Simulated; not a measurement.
**PbIF: where the electrons are**

Aim: see in PbIF how the density differs from that of free atoms, which states sit where, how charge passes between sublattices, where a hole goes, where an added electron goes and how compression changes the bonding charge. The geometry is as listed and is not relaxed.

Computed with an electronic-structure code (DFT r2SCAN, scalar-relativistic, plane waves, PAW, unless a step's input says otherwise).

**1. The structure to begin with**

Symmetry: P4/nmm, No. 129, tetragonal system. The conventional cell has a = 4.237 Å, b = 4.237 Å, c = 8.800 Å, α = 90.00°, β = 90.00°, γ = 90.00°. Pb (site symmetry 4mm) has 4 F at 2.56 Å and 4 I at 3.36 Å as nearest neighbours. Around I (site symmetry 4mm) lie 4 Pb at 3.36 Å. F (site symmetry -4m2) is surrounded by 4 Pb at 2.56 Å.

Coordinates:

```xyz
6
Lattice="4.2374 0.0000 0.0000 0.0000 4.2374 0.0000 0.0000 0.0000 8.8000" Properties=species:S:1:pos:R:3 pbc="T T T"
Pb    2.1187    0.0000    1.4425
Pb    0.0000    2.1187    7.3575
I     2.1187    0.0000    5.8341
I     0.0000    2.1187    2.9659
F     0.0000    0.0000    0.0000
F     2.1187    2.1187    0.0000
```

The structure comes from the Crystallography Open Database.

**2. Self-consistent density**

Input file input.yaml:

```yaml
crystal:
  lattice:
    - [4.2374, 0.0, 0.0]
    - [0.0, 4.2374, 0.0]
    - [0.0, 0.0, 8.8]
  atoms:
    - { symbol: Pb, position: [0.5, 0.0, 0.16392] }
    - { symbol: Pb, position: [0.0, 0.5, 0.83608] }
    - { symbol: I, position: [0.5, 0.0, 0.66297] }
    - { symbol: I, position: [0.0, 0.5, 0.33703] }
    - { symbol: F, position: [0.0, 0.0, 0.0] }
    - { symbol: F, position: [0.5, 0.5, 0.0] }
basis:
  ecutwfc: 500
  fft_grid_basis: typed
kpoints:
  mp_grid: { grid: [6, 6, 4] }
hamiltonian:
  xc: r2scan
  pseudopotentials: { kind: paw }
scf:
  occupations: { method: gaussian, width: 0.05 }
output:
  forces: true
  stress: true
  eigenvalues: true
  bader: true
  write_density: true
  volumetric_format: npy
  elf: true
```

On the command line:

```
$ dft run input.yaml --threads 2 --pin off --max-ram 4096MiB --backend cpu --events-out ev --progress --plain --runs-dir out
```

The log of the run, cut to the lines that bear on the results:

```text
Warning: RAYON_NUM_THREADS=2 ignored (pool sized by the plan → 2); use --threads N
[...]
Pseudopotentials: kind: paw
Pseudopotential: Pb, paw, valence charge 14, recommended cutoff 500 eV (meta_gga), Pb.paw
Pseudopotential: I, paw, valence charge 17, recommended cutoff 500 eV (meta_gga), I.paw
Pseudopotential: F, paw, valence charge 7, recommended cutoff 500 eV (meta_gga), F.paw
Functional definition: r2SCAN
[...]
Crystal: 6 atoms, lattice volume = 158.009 Å³
Basis set: ecut = 500 eV, 4001 PW (Γ), exchange–correlation on 128×128×288 points (64 copies of the dense FFT grid, shifted against one another)
Bands: 46, of which v1, the nominal top of the filled ones, is band 38 counted from 1 (37 counted from 0)
Symmetry: 16 space group operations
Space group: P4/nmm (ITA 129), of the structure as read, at distance tolerance 5.4e-5 Å
k-points: 30 of 144
[...]
SCF iter   1: F=—  HF=-40521.438446 eV  |F-HF|=—  |Δ(HF+E_count)|=         —  Δρ=6.97e-3  dr2=7.21e-2  dr2_τ=6.13e-2  ethr=1.77e-3  ⟨swp⟩=9.3  Hψ=6622  notcnv=0  defer=4
[...]
SCF iter   8: F=-40521.464457 eV  HF=-40521.464457 eV  |F-HF|=1.89e-10  |Δ(HF+E_count)|=   1.28e-9  Δρ=1.69e-6  dr2=5.01e-9  dr2_τ=3.43e-10  ethr=1.32e-10  ⟨swp⟩=10.7  Hψ=6498  notcnv=0
[...]
SCF converged after 8 iterations
Free energy (F): -40521.464457 eV
[...]
E sigma→0 (E₀):  -40521.464457 eV
Fermi energy:    7.710219 eV
[...]
--- Forces (eV/Å), atoms counted from 1 ---
  atom   1  Pb     0.00000000     0.00000000    -0.11885916
  atom   2  Pb     0.00000000     0.00000000     0.11885916
  atom   3  I      0.00000000     0.00000000     0.02492213
  atom   4  I      0.00000000     0.00000000    -0.02492213
  atom   5  F      0.00000000     0.00000000     0.00000000
  atom   6  F      0.00000000     0.00000000    -0.00000000
[...]
--- Stress (GPa, compression-positive) ---
        0.380081       0.000000       0.000000
        0.000000       0.380081       0.000000
        0.000000       0.000000       0.621966
  P = ⅓ Tr σ = 0.4607 GPa (4.607 kbar)
--- Band table (eV; the first three rows and the last of 30) ---
[...]
--- Bader charges: 6 sites ---
  site symbol  charge [e]  shift [e]
     0     Pb      1.3699     0.0000
     1     Pb      1.3699     0.0000
     2      I     -0.5606     0.0000
     3      I     -0.5606     0.0000
     4      F     -0.8093     0.0000
     5      F     -0.8093     0.0000
  estimated error of the sums over rays = 1.5e-4 e
```

Run time: 54 s. Hardware: 2 threads of Arm Neoverse N1, shared host; peak memory 0.83 GiB.

**3. Density, ELF and deformation density**

Density in a lattice plane of the grid's cell (edges 4.24 and 8.80 Å, at 0.000 of the third edge), which holds Pb and I and F.

Ten even steps from ' ' (0.02 e/Å³) to '@' (17.92 e/Å³):
```
::..                  ..
                        
                        
                        
                        
          ==##==        
          **@@**        
          ..--..        
                        
                        
                        
                        
                        
                        
            ..          
          ::--::        
        ..--++--..      
          ..::..        
::..                  ..
##==                  ==
```
Columns run along the first of these edges and rows up along the second, over one cell in 12 and 20 even steps from the bottom left corner. Atoms in the plane (fractional): Pb at (0.50, 0.16), I at (0.50, 0.66), F at (0.00, 0.00).

ELF in the same plane.

Ten even steps from ' ' (0.01) to '@' (0.81):
```
@@@@%%--          --%%@@
##**::              ::**
        --**##**--      
    ::**@@@@@@@@@@**::  
  ..**@@%%##**##%%@@**..
  ::%%%%##--::--##%%%%::
  --%%%%**::++::**%%%%--
  ::%%@@%%**==**%%@@%%::
    ++@@@@@@%%@@@@@@++  
      ==%%@@@@@@%%==    
        ..------..      
                        
          ......        
      ..--======--..    
    ..--++++++++++--..  
    ::==++..  ..++==::  
    ..====      ====..  
##++..::++--::--++::..++
@@@@##..::==++==::..##@@
==@@@@--  ..::..  --@@@@
```
Columns run along the first of these edges and rows up along the second, over one cell in 12 and 20 even steps from the bottom left corner. Atoms in the plane (fractional): Pb at (0.50, 0.16), I at (0.50, 0.66), F at (0.00, 0.00).

Both are smooth fields of the valence electrons: close to the nuclei they are not physical.

Maxima of ELF outside the ion cores: 0.81 in the shell around F, 0.6 Å from F; 0.81 beside I, off the lines to its neighbours, 1.3 Å from I.

The reference for the deformation density is the superposition of neutral spherical atoms (taken from a run stopped after its first cycle, not shown).

Deformation density: the crystal less neutral atoms. These are valence pseudo-densities (PAW): inside the atomic spheres they are not the true ones.

Deformation density in a lattice plane of the grid's cell (edges 4.24 and 8.80 Å, at 0.000 of the third edge), which holds Pb and I and F.

Values in 10⁻³ e/Å³, 12 rows by 6 columns:
```
 90.27  20.66  -9.39 -11.20  -9.39  20.66
-13.43  -6.47   8.05  11.56   8.05  -6.47
 -7.46  12.52  19.71 -22.89  19.71  12.52
 -0.48  11.31 -13.72  40.01 -13.72  11.31
 -1.68   1.38  11.58  19.50  11.58   1.38
 -1.95  -1.18   4.90  12.59   4.90  -1.18
 -1.68  -2.62  -5.28  -6.58  -5.28  -2.62
 -0.48  -6.17 -22.54 -31.31 -22.54  -6.17
 -7.46 -19.82 -16.48  17.53 -16.48 -19.82
-13.43 -35.86  28.47 -69.27  28.47 -35.86
 90.27  22.09 -42.88  15.98 -42.88  22.09
 39.25 102.54 -26.73 -46.48 -26.73 102.54
```
Columns run along the first of these edges and rows up along the second, over one cell in 6 and 12 even steps from the bottom left corner. Atoms in the plane (fractional): Pb at (0.50, 0.16), I at (0.50, 0.66), F at (0.00, 0.00).

Describe the bonding charge.

- F–Pb (2.56 Å): Δρ is −0.03 e/Å³ at the midpoint: little charge gathers at the midpoint.
- I–Pb (3.36 Å): Δρ is +0.02 e/Å³ at the midpoint, with little build-up between the atoms.
- Outside the cores the largest gain is 0.15 e/Å³, at the edge of the F core regions, and the largest loss 0.06 e/Å³, 1.1 Å from a Pb nucleus.
- The rearranged charge, half the integral of |Δρ|, is about 0.22 e an atom.
- Bader charges: Pb +1.37, I −0.56 and F −0.81 e.

**4. Energy-resolved densities and projections**

The windows are set from the levels of the base run, in eV from its Fermi level.

input.yaml: that of step 2 with these lines changed.

```diff
@@ -22,9 +22,28 @@
   occupations: { method: gaussian, width: 0.05 }
+  n_extra_bands: 6
 output:
   forces: true
-  stress: true
+  stress: false
   eigenvalues: true
-  bader: true
-  write_density: true
+  bader: false
+  write_density: false
   volumetric_format: npy
-  elf: true
+  band_densities:
+    - { e_range: [-1.66, -1.05] }
+    - { e_range: [1.05, 1.66] }
+    - { e_range: [-6.25, -4.51] }
+    - { e_range: [-4.51, -2.79] }
+    - { e_range: [-6.26, -1.03] }
+    - { e_range: [-9.0, -7.55] }
+    - { e_range: [-13.41, -12.44] }
+  dos:
+    e_range: [-30, 8]
+    de: 0.02
+    method: { smearing: { sigma: 0.03, scheme: gaussian } }
+    projected: { site_lists: { F: [F], I: [I], Pb: [Pb] } }
+checkpoint:
+  read: start.run
+  write: ck
+  compress: false
+  write_wavefunctions: false
+  write_every: 100000
```

On the command line:

```
$ dft run input.yaml --threads 2 --pin off --max-ram 4096MiB --backend cpu --events-out ev --progress --plain --runs-dir out
```

The log of the run, cut to the lines that bear on the results:

```text
Warning: RAYON_NUM_THREADS=2 ignored (pool sized by the plan → 2); use --threads N
scf.n_extra_bands = 6 over 38 filled bands (N_el = 76.0): the run solves 44 bands
[...]
[... 5 set-up lines as earlier in the session ...]
[...]
Crystal: 6 atoms, lattice volume = 158.009 Å³
Basis set: ecut = 500 eV, 4001 PW (Γ), exchange–correlation on 128×128×288 points (64 copies of the dense FFT grid, shifted against one another)
Bands: 44, of which v1, the nominal top of the filled ones, is band 38 counted from 1 (37 counted from 0)
[... 2 set-up lines as earlier in the session ...]
[...]
  atom   2  Pb     0.00000000     0.00000000     0.11885920
  atom   3  I      0.00000000     0.00000000     0.02493877
  atom   4  I      0.00000000     0.00000000    -0.02493877
  atom   5  F      0.00000000     0.00000000     0.00000000
  atom   6  F      0.00000000     0.00000000    -0.00000000
[...]
--- Band table (eV; the first three rows and the last of 30) ---
[...]
--- Band densities, each state counted as filled ---
  window                                       electrons  max residual (eV)  cut levels
  e_range: [-1.66, -1.05]                       2.166667             1.5e-6           0
  e_range: [1.05, 1.66]                         0.166667             3.1e-4           0
  e_range: [-6.25, -4.51]                      11.500000             2.1e-6           0
  e_range: [-4.51, -2.79]                       3.680556             1.6e-6           0
  e_range: [-6.26, -1.03]                      24.000000             2.1e-6           0
  e_range: [-9, -7.55]                          4.000000             2.3e-6           0
  e_range: [-13.41, -12.44]                     4.000000             2.2e-6           0
```

Wall time 25 s (2 threads of Arm Neoverse N1, shared host); peak memory 0.82 GiB.

| window (eV from the valence-band maximum) | what it holds | electrons a cell | main Löwdin character |
| --- | --- | --- | --- |
| −12.3 to −11.4 eV | a separate group of bands | 4.00 | I 5s (90 %) |
| −7.9 to −6.5 eV | a separate group of bands | 4.00 | Pb 6s (70 %) and F 2p (20 %) |
| −5.2 to 0.0 eV | the whole upper valence band | 24.00 | I 5p (45 %) and F 2p (45 %) |
| −5.2 to −3.4 eV | the lower third of the upper valence band | 11.50 | F 2p (80 %) and Pb 6p (10 %) |
| −3.4 to −1.7 eV | the middle third of the upper valence band | 3.68 | I 5p (70 %), F 2p (15 %) and Pb 6p (10 %) |
| −0.6 to 0.0 eV | the top of the valence band | 2.17 | I 5p (85 %) |
| +2.1 to +2.7 eV | the bottom of the conduction band | 0.17 | Pb 6p (85 %) |

Density of the top of the valence band, scaled to one electron a cell, in a lattice plane of the grid's cell (edges 4.24 and 8.80 Å, at 0.000 of the third edge), which holds Pb and I and F.

Ten even steps from '0' (-16.29 × 10⁻³ per Å³) to '9' (41.60 × 10⁻³ per Å³):
```
333223332233
222233333222
223334443332
233457775433
334689898643
334787978743
334776867743
234698889643
223479997432
223344544332
222233333222
222222222222
332222222223
332222322223
332233333223
222332123322
222342024322
222343334322
332334443323
863233333236
```
Columns run along the first of these edges and rows up along the second, over one cell in 12 and 20 even steps from the bottom left corner. Atoms in the plane (fractional): Pb at (0.50, 0.16), I at (0.50, 0.66), F at (0.00, 0.00).

Löwdin projections on the PAW files' atomic orbitals give I 5p (85 %). In space (atomic cells sized by Bader volumes) the density divides as I about 85 %, Pb about 10 % and F little. 

**5. The crystal without its Pb atoms**

The atoms left keep their places in the same cell.

Input file input.yaml:

```yaml
crystal:
  lattice:
    - [4.2374, 0.0, 0.0]
    - [0.0, 4.2374, 0.0]
    - [0.0, 0.0, 8.8]
  atoms:
    - { symbol: I, position: [0.5, 0.0, 0.66297], spin: 1.0 }
    - { symbol: I, position: [0.0, 0.5, 0.33703], spin: 1.0 }
    - { symbol: F, position: [0.0, 0.0, 0.0], spin: 1.0 }
    - { symbol: F, position: [0.5, 0.5, 0.0], spin: 1.0 }
magnetization:
  spin_polarized: true
basis:
  ecutwfc: 500
  fft_grid_basis: typed
kpoints:
  mp_grid: { grid: [6, 6, 4] }
hamiltonian:
  xc: r2scan
  pseudopotentials: { kind: paw }
scf:
  occupations: { method: gaussian, width: 0.1 }
output:
  forces: true
  stress: true
  eigenvalues: true
  bader: true
  write_density: true
  volumetric_format: npy
  populations: true
```

On the command line:

```
$ dft run input.yaml --threads 2 --pin off --max-ram 4096MiB --backend cpu --events-out ev --progress --plain --runs-dir out
```

The log of the run, cut to the lines that bear on the results:

```text
Warning: RAYON_NUM_THREADS=2 ignored (pool sized by the plan → 2); use --threads N
[...]
[... 4 set-up lines as earlier in the session ...]
[...]
Crystal: 4 atoms, lattice volume = 158.009 Å³
Basis set: ecut = 500 eV, 4001 PW (Γ), exchange–correlation on 128×128×288 points (64 copies of the dense FFT grid, shifted against one another)
Bands: 32, of which v1, the nominal top of the filled ones, is band 24 counted from 1 (23 counted from 0)
[... 2 set-up lines as earlier in the session ...]
Magnetic group: BNS 129.411 (UNI 1071), of the structure as read, at distance tolerance 5.4e-5 Å
k-points: 30 of 144
[...]
Starting moments: Σ|m| = 4 μB on 4 of 4 sites
[...]
  atom   1  I     -0.00000000     0.00000000     0.14350254
  atom   2  I     -0.00000000     0.00000000    -0.14350254
  atom   3  F      0.00000000     0.00000000     0.00000000
  atom   4  F      0.00000000     0.00000000    -0.00000000
[...]
--- Stress (GPa, compression-positive) ---
       -2.957217       0.000000       0.000000
        0.000000      -2.957217       0.000000
        0.000000       0.000000      -5.331914
  P = ⅓ Tr σ = -3.7488 GPa (-37.488 kbar)
--- Band table (eV; the first three rows and the last of 60) ---
[...]
--- Löwdin populations: 4 sites ---
  site symbol       q [e]    m [muB]
     0      I     16.7164     1.2670
     1      I     16.7164     1.2670
     2      F      7.2605     0.7364
     3      F      7.2605     0.7364
  spilling = 0.000966 (of n_electrons = 48.000000)
--- Bader charges: 4 sites ---
  site symbol  charge [e]  shift [e]    m [muB]
     0      I      0.2764     0.0000     1.2646
     1      I      0.2764     0.0000     1.2646
     2      F     -0.2764     0.0000     0.7354
     3      F     -0.2764     0.0000     0.7354
  estimated error of the sums over rays = 3.4e-5 e
```

Wall time 99 s (2 threads of Arm Neoverse N1, shared host); peak memory 0.87 GiB.

**6. The Pb sublattice alone**

The atoms left keep their places in the same cell.

Input file input.yaml:

```yaml
crystal:
  lattice:
    - [4.2374, 0.0, 0.0]
    - [0.0, 4.2374, 0.0]
    - [0.0, 0.0, 8.8]
  atoms:
    - { symbol: Pb, position: [0.5, 0.0, 0.16392] }
    - { symbol: Pb, position: [0.0, 0.5, 0.83608] }
basis:
  ecutwfc: 500
  fft_grid_basis: typed
kpoints:
  mp_grid: { grid: [6, 6, 4] }
hamiltonian:
  xc: r2scan
  pseudopotentials: { kind: paw }
scf:
  occupations: { method: gaussian, width: 0.1 }
output:
  forces: true
  stress: true
  eigenvalues: true
  bader: true
  write_density: true
  volumetric_format: npy
```

On the command line:

```
$ dft run input.yaml --threads 2 --pin off --max-ram 4096MiB --backend cpu --events-out ev --progress --plain --runs-dir out
```

The log of the run, cut to the lines that bear on the results:

```text
Warning: RAYON_NUM_THREADS=2 ignored (pool sized by the plan → 2); use --threads N
[...]
[... 3 set-up lines as earlier in the session ...]
[...]
Crystal: 2 atoms, lattice volume = 158.009 Å³
Basis set: ecut = 500 eV, 4001 PW (Γ), exchange–correlation on 128×128×288 points (64 copies of the dense FFT grid, shifted against one another)
Bands: 18, of which v1, the nominal top of the filled ones, is band 14 counted from 1 (13 counted from 0)
[... 2 set-up lines as earlier in the session ...]
k-points: 30 of 144
[...]
SCF iter   1: F=—  HF=-23839.451957 eV  |F-HF|=—  |Δ(HF+E_count)|=         —  Δρ=4.10e-3  dr2=2.83e-2  dr2_τ=1.29e-3  ethr=1.77e-3  ⟨swp⟩=6.1  Hψ=2829  notcnv=0
[...]
SCF converged after 7 iterations
Free energy (F): -23839.489447 eV
[...]
E sigma→0 (E₀):  -23839.485605 eV
Entropy (-TS):   -0.007684 eV (-3.842 meV/atom)
Fermi energy:    2.028749 eV
[...]
--- Forces (eV/Å), atoms counted from 1 ---
  atom   1  Pb    -0.00000000     0.00000000    -1.27655886
  atom   2  Pb    -0.00000000     0.00000000     1.27655886
[...]
--- Stress (GPa, compression-positive) ---
       -4.797246       0.000000       0.000000
        0.000000      -4.797246       0.000000
        0.000000       0.000000      -4.052344
  P = ⅓ Tr σ = -4.5489 GPa (-45.489 kbar)
--- Band table (eV; the first three rows and the last of 30) ---
  k-point 0: bands = ["-16.0351", "-16.0203", "-16.0170", "-16.0067", "-16.0067", "-15.9999", "-15.9909", "-15.9764", "-15.9749", "-15.9749", "-7.4688", "-6.4328", "0.6888", "3.4778", "3.6586", "3.6586", "5.0640", "5.0640"]
[...]
--- Bader charges: 2 sites ---
  site symbol  charge [e]  shift [e]
     0     Pb      0.0000     0.0000
     1     Pb      0.0000     0.0000
  estimated error of the sums over rays = 1.2e-4 e
```

Wall time 17 s (2 threads of Arm Neoverse N1, shared host); peak memory 0.71 GiB.

[end of part 1 of 2]
